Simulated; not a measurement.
# C₃H₂F₆: one molecule under many settings

Aim: run C₃H₂F₆ under a spread of inputs, and see what each costs and gives.

Method: the settings change from run to run; program: unnamed code, Gaussian basis.

## (1) The relaxed structure

An earlier PBE0-D4 in a triple-zeta def2 set relaxation fixed the geometry.

SMILES `FC(F)C(F)C(F)(F)F`, 11 atoms, charge 0, spin multiplicity 1.

Atoms are counted from 1 here; the program's logs count them from 0.

Bond lengths: F1–C2 1.351 Å, C2–F3 1.345 Å, C2–C4 1.522 Å, C2–H10 1.095 Å, C4–F5 1.359 Å, C4–C6 1.526 Å, C4–H11 1.095 Å, C6–F7 1.331 Å, C6–F8 1.340 Å, C6–F9 1.326 Å. Angles: F1–C2–F3 108.0°, F1–C2–C4 108.3°, F1–C2–H10 108.7°, F3–C2–C4 110.8°, F3–C2–H10 109.1°, C4–C2–H10 111.7°, C2–C4–F5 110.2°, C2–C4–C6 113.1°, C2–C4–H11 108.0°, F5–C4–C6 108.9°, F5–C4–H11 109.4°, C6–C4–H11 107.1°, C4–C6–F7 110.2°, C4–C6–F8 109.1°, C4–C6–F9 112.8°, F7–C6–F8 108.1°, F7–C6–F9 108.2°, F8–C6–F9 108.3°.

## (2) HSE06/cc-pVTZ

Options: D3(BJ) dispersion.

in.yaml reads:

```yaml
crystal:
  periodic: [false, false, false]
  atoms:
    - {symbol: F, position_ang: [-1.720676, 0.099810, -1.673573]}
    - {symbol: C, position_ang: [-1.135549, 0.362316, -0.483983]}
    - {symbol: F, position_ang: [-1.044652, 1.697448, -0.350317]}
    - {symbol: C, position_ang: [0.245792, -0.277174, -0.478261]}
    - {symbol: F, position_ang: [1.047135, 0.328636, -1.394014]}
    - {symbol: C, position_ang: [0.925786, -0.221699, 0.887011]}
    - {symbol: F, position_ang: [2.082806, -0.878028, 0.851662]}
    - {symbol: F, position_ang: [0.138461, -0.816267, 1.794309]}
    - {symbol: F, position_ang: [1.165525, 1.017964, 1.290897]}
    - {symbol: H, position_ang: [-1.769554, -0.035293, 0.314846]}
    - {symbol: H, position_ang: [0.130326, -1.334713, -0.738077]}
basis:
  gaussian: {orbitals: cc-pVTZ}
hamiltonian: {xc: {name: HSE06}, dispersion: d3bj}
output: {forces: true}
```

Started as:

```bash
$ dft run in.yaml --threads 2 --pin off --events-out ev --progress --plain --max-ram 22528MiB --backend cuda --devices 0, --max-vram 18GiB
```

What it wrote (excerpt; [...] marks lines left out):

```text
Functional definition: HSE06
  name "HSE06"
  cite "Heyd, Scuseria & Ernzerhof, J. Chem. Phys. 118, 8207 (2003) doi:10.1063/1.1564060"
  cite "Krukau, Vydrov, Izmaylov & Scuseria, J. Chem. Phys. 125, 224106 (2006) doi:10.1063/1.2404663"
  cite "Heyd & Scuseria, J. Chem. Phys. 120, 7274 (2004) doi:10.1063/1.1668634"
  cite "Ernzerhof & Perdew, J. Chem. Phys. 109, 3313 (1998) doi:10.1063/1.476928"
  cite "Perdew, Burke & Ernzerhof, Phys. Rev. Lett. 77, 3865 (1996) doi:10.1103/PhysRevLett.77.3865"
  parent pbe
[...]
  # The whole range is PBE's own exchange, as in plane waves. The composition of these papers is wPBEh.
[...]
1515 factors; their error is unknown
103 factors; integrals over basis functions are off by at most 2.0e-7 eV
[...]
mean field -19432.34620136 eV, -714.1255511826 hartree, gradient 5.5e-5 eV, S^2 0.000000; 0 other end points of the search recorded, 0 dependent functions left out
[...]
reference -19432.34622393 eV, -714.1255520122 hartree; 37, 37 occupied and 261, 261 virtual orbitals, 1515 factors
Total energy: -19432.46934218 eV, -714.1300765243 hartree
Atom 0 at    -1.720676     0.099810    -1.673573 Å, force     0.011988     0.001243     0.015003 eV/Å
Atom 1 at    -1.135549     0.362316    -0.483983 Å, force    -0.019833    -0.004642    -0.002626 eV/Å
Atom 2 at    -1.044652     1.697448    -0.350317 Å, force     0.013946    -0.012843     0.001253 eV/Å
Atom 3 at     0.245792    -0.277174    -0.478261 Å, force     0.003084    -0.018745     0.011855 eV/Å
Atom 4 at     1.047135     0.328636    -1.394014 Å, force    -0.007383     0.006971     0.009852 eV/Å
Atom 5 at     0.925786    -0.221699     0.887011 Å, force    -0.010453    -0.006249    -0.029093 eV/Å
Atom 6 at     2.082806    -0.878028     0.851662 Å, force    -0.000154     0.002570    -0.002333 eV/Å
Atom 7 at     0.138461    -0.816267     1.794309 Å, force    -0.004256    -0.004216     0.002691 eV/Å
Atom 8 at     1.165525     1.017964     1.290897 Å, force    -0.004412     0.006437    -0.005536 eV/Å
Atom 9 at    -1.769554    -0.035293     0.314846 Å, force     0.018571     0.006802    -0.013851 eV/Å
Atom 10 at     0.130326    -1.334713    -0.738077 Å, force    -0.001098     0.022672     0.012787 eV/Å
Dipole moment:    -0.200827    -0.367599     0.127801 e Å
```

Wall time 2.7 s (1 × H100 (card shared with other runs) with 2 threads of AMD EPYC 7R13, shared host); peak host memory 0.91 GiB.

Largest force 0.032 eV/Å, dipole 2.10 D.

## (3) B2GP-PLYP/6-31G

Options: charge +1, multiplicity 2, atoms shaken by 0.15 Å.

in.yaml reads:

```yaml
crystal:
  periodic: [false, false, false]
  atoms:
    - {symbol: F, position_ang: [-1.775466, 0.130323, -1.661014]}
    - {symbol: C, position_ang: [-1.133807, 0.316732, -0.710487]}
    - {symbol: F, position_ang: [-0.993200, 1.488197, -0.104942]}
    - {symbol: C, position_ang: [0.242059, -0.294172, -0.548946]}
    - {symbol: F, position_ang: [1.098405, 0.183044, -1.294867]}
    - {symbol: C, position_ang: [1.016486, -0.327799, 0.914545]}
    - {symbol: F, position_ang: [1.821352, -0.572755, 0.611049]}
    - {symbol: F, position_ang: [0.140515, -0.797443, 1.769035]}
    - {symbol: F, position_ang: [1.279978, 1.136104, 0.934766]}
    - {symbol: H, position_ang: [-1.861423, 0.278203, 0.289017]}
    - {symbol: H, position_ang: [0.163040, -1.299181, -0.927488]}
basis:
  gaussian: {orbitals: 6-31G}
total_charge: 1
magnetization: {spin_polarized: true, initial_magnetization: 1}
hamiltonian: {xc: {name: B2GP-PLYP}}
output: {forces: true}
```

Started as:

```bash
$ dft run in.yaml --threads 2 --pin off --events-out ev --progress --plain --max-ram 22528MiB --backend cpu
```

What it wrote (excerpt; [...] marks lines left out):

```text
Functional definition: B2GP-PLYP
  name "B2GP-PLYP"
  cite "Karton, Tarnopolsky, Lamère, Schatz & Martin, J. Phys. Chem. A 112, 12868 (2008) doi:10.1021/jp801805p"
  cite "Becke, Phys. Rev. A 38, 3098 (1988) doi:10.1103/PhysRevA.38.3098"
  cite "Lee, Yang & Parr, Phys. Rev. B 37, 785 (1988) doi:10.1103/PhysRevB.37.785"
[...]
899 factors; integrals over basis functions are off by at most 2.0e-4 eV
[...]
mean field -19371.70162922 eV, -711.8969042627 hartree, gradient 6.1e-6 eV, S^2 0.758025; 2 other end points of the search recorded, 0 dependent functions left out
9 core orbitals not correlated: weight in the atoms' cores, before any rotation towards them, 1.000 or more for the frozen orbitals, at most 0.000 for the correlated occupied ones
reference -19371.70169970 eV, -711.8969068530 hartree; 28, 27 occupied and 48, 49 virtual orbitals, 899 factors
[...]
Atom 1 at    -1.133807     0.316732    -0.710487 Å, force     6.441002    -0.710740    10.300149 eV/Å
Atom 2 at    -0.993200     1.488197    -0.104942 Å, force    -0.255929     6.536965     0.054428 eV/Å
Atom 3 at     0.242059    -0.294172    -0.548946 Å, force    -7.364907    -7.032800     4.538619 eV/Å
Atom 4 at     1.098405     0.183044    -1.294867 Å, force     6.712749     5.773447    -6.838099 eV/Å
Atom 5 at     1.016486    -0.327799     0.914545 Å, force   -77.723835    29.352392    18.850198 eV/Å
Atom 6 at     1.821352    -0.572755     0.611049 Å, force    83.277635   -31.496812   -24.120362 eV/Å
Atom 7 at     0.140515    -0.797443     1.769035 Å, force    -0.841728    -1.503400     3.850607 eV/Å
Atom 8 at     1.279978     1.136104     0.934766 Å, force    -2.083833     3.581507     2.932962 eV/Å
Atom 9 at    -1.861423     0.278203     0.289017 Å, force    -0.233595    -2.266549     0.588500 eV/Å
Atom 10 at     0.163040    -1.299181    -0.927488 Å, force    -0.940224    -1.339278     0.651137 eV/Å
Dipole moment:    -0.896462    -0.596426    -0.272811 e Å
```

It took 15 s on 2 threads of AMD EPYC 7R13, shared host; peak memory 0.37 GiB.

Largest force 92.244 eV/Å, ⟨S²⟩ 0.758.

## (4) RPA/def2-mTZVPP

Options: charge -1, multiplicity 2, atoms shaken by 0.08 Å.

in.yaml reads:

```yaml
crystal:
  periodic: [false, false, false]
  atoms:
    - {symbol: F, position_ang: [-1.642557, 0.113998, -1.581785]}
    - {symbol: C, position_ang: [-1.059294, 0.382219, -0.454043]}
    - {symbol: F, position_ang: [-1.076366, 1.797988, -0.531757]}
    - {symbol: C, position_ang: [0.198356, -0.383461, -0.422156]}
    - {symbol: F, position_ang: [1.191519, 0.421401, -1.466958]}
    - {symbol: C, position_ang: [0.829330, -0.147938, 1.019060]}
    - {symbol: F, position_ang: [2.046892, -0.899656, 0.903736]}
    - {symbol: F, position_ang: [0.091908, -0.952683, 2.078448]}
    - {symbol: F, position_ang: [1.296442, 1.053995, 1.357407]}
    - {symbol: H, position_ang: [-1.821595, 0.009759, 0.281082]}
    - {symbol: H, position_ang: [0.085312, -1.466497, -0.763564]}
basis:
  gaussian: {orbitals: def2-mTZVPP}
total_charge: -1
magnetization: {spin_polarized: true, initial_magnetization: 1}
hamiltonian: {xc: {name: PBE0}}
correlation: {method: rpa}
```

Same command.

What it wrote (excerpt; [...] marks lines left out):

```text
Functional definition: PBE0
  name "PBE0"
  cite "Adamo & Barone, J. Chem. Phys. 110, 6158 (1999) doi:10.1063/1.478522"
  cite "Perdew, Burke & Ernzerhof, Phys. Rev. Lett. 77, 3865 (1996) doi:10.1103/PhysRevLett.77.3865"
  parent pbe
[...]
1871 factors; integrals over basis functions are off by at most 1.2e-3 eV
[...]
mean field -19431.01709885 eV, -714.0767075663 hartree, gradient 5.7e-6 eV, S^2 0.752739; 2 other end points of the search recorded, 0 dependent functions left out
9 core orbitals not correlated: weight in the atoms' cores, before any rotation towards them, 1.000 or more for the frozen orbitals, at most 0.000 for the correlated occupied ones
reference -19359.82409321 eV, -711.4604128655 hartree; 29, 28 occupied and 173, 174 virtual orbitals, 1871 factors
Total energy: -19423.45979410 eV, -713.7989817393 hartree
```

Run time: 31 s. Hardware: 2 threads of AMD EPYC 7R13, shared host; peak memory 1 GiB.

⟨S²⟩ 0.753.

## (5) rPW86-PBE/6-31G

Options: atoms shaken by 0.15 Å, density fitting with def2-universal-jkfit, a point charge of 1.00 e beside it.

in.yaml reads:

```yaml
crystal:
  periodic: [false, false, false]
  atoms:
    - {symbol: F, position_ang: [-1.825440, -0.024414, -1.606142]}
    - {symbol: C, position_ang: [-1.055826, 0.435145, -0.517316]}
    - {symbol: F, position_ang: [-0.788667, 1.522794, -0.252477]}
    - {symbol: C, position_ang: [0.317587, -0.087611, -0.437211]}
    - {symbol: F, position_ang: [1.109201, 0.160838, -1.316773]}
    - {symbol: C, position_ang: [1.039909, -0.411056, 0.897253]}
    - {symbol: F, position_ang: [2.167548, -0.946350, 0.790713]}
    - {symbol: F, position_ang: [0.422960, -0.616185, 1.748128]}
    - {symbol: F, position_ang: [1.318433, 1.023416, 1.537843]}
    - {symbol: H, position_ang: [-1.919452, -0.056440, 0.200669]}
    - {symbol: H, position_ang: [-0.066619, -1.391996, -0.997406]}
basis:
  gaussian: {orbitals: 6-31G, fitting: {mean_field: def2-universal-jkfit}, point_charges: [{charge: 1.00, position_ang: [5.362, 0.757, 0.579]}]}
hamiltonian: {xc: {name: rPW86-PBE}}
```

The command is unchanged.

What it wrote:

```text
Functional definition: rPW86-PBE
  name "rPW86-PBE"
  cite "Murray, Lee & Langreth, J. Chem. Theory Comput. 5, 2754 (2009) doi:10.1021/ct900365q"
  cite "Perdew, Burke & Ernzerhof, Phys. Rev. Lett. 77, 3865 (1996) doi:10.1103/PhysRevLett.77.3865"
  parent pbe
  exchange = rpw86_x
  correlation = pbe_c
723 factors; integrals over basis functions are off by at most 7.9e-2 eV
mean field evaluation 1: about -19455.8386 eV, gradient 5.9e1 eV
mean field evaluation 2: about -19431.7831 eV, gradient 1.3e2 eV
mean field evaluation 4: about -19461.3067 eV, gradient 7.2e0 eV
mean field evaluation 8: about -19461.3851 eV, gradient 2.6e-1 eV
mean field evaluation 16: about -19461.3853 eV, gradient 5.3e-5 eV
mean field -19461.38525984 eV, -715.1927168982 hartree, gradient 5.3e-5 eV, S^2 0.000000; 0 other end points of the search recorded, 0 dependent functions left out
reference -19461.38531862 eV, -715.1927190586 hartree; 37, 37 occupied and 48, 48 virtual orbitals, 723 factors
Total energy: -19461.38531862 eV, -715.1927190586 hartree
```

It took 3.2 s on 2 threads of AMD EPYC 7R13, shared host.

(Part 1 of 2 ends here.)
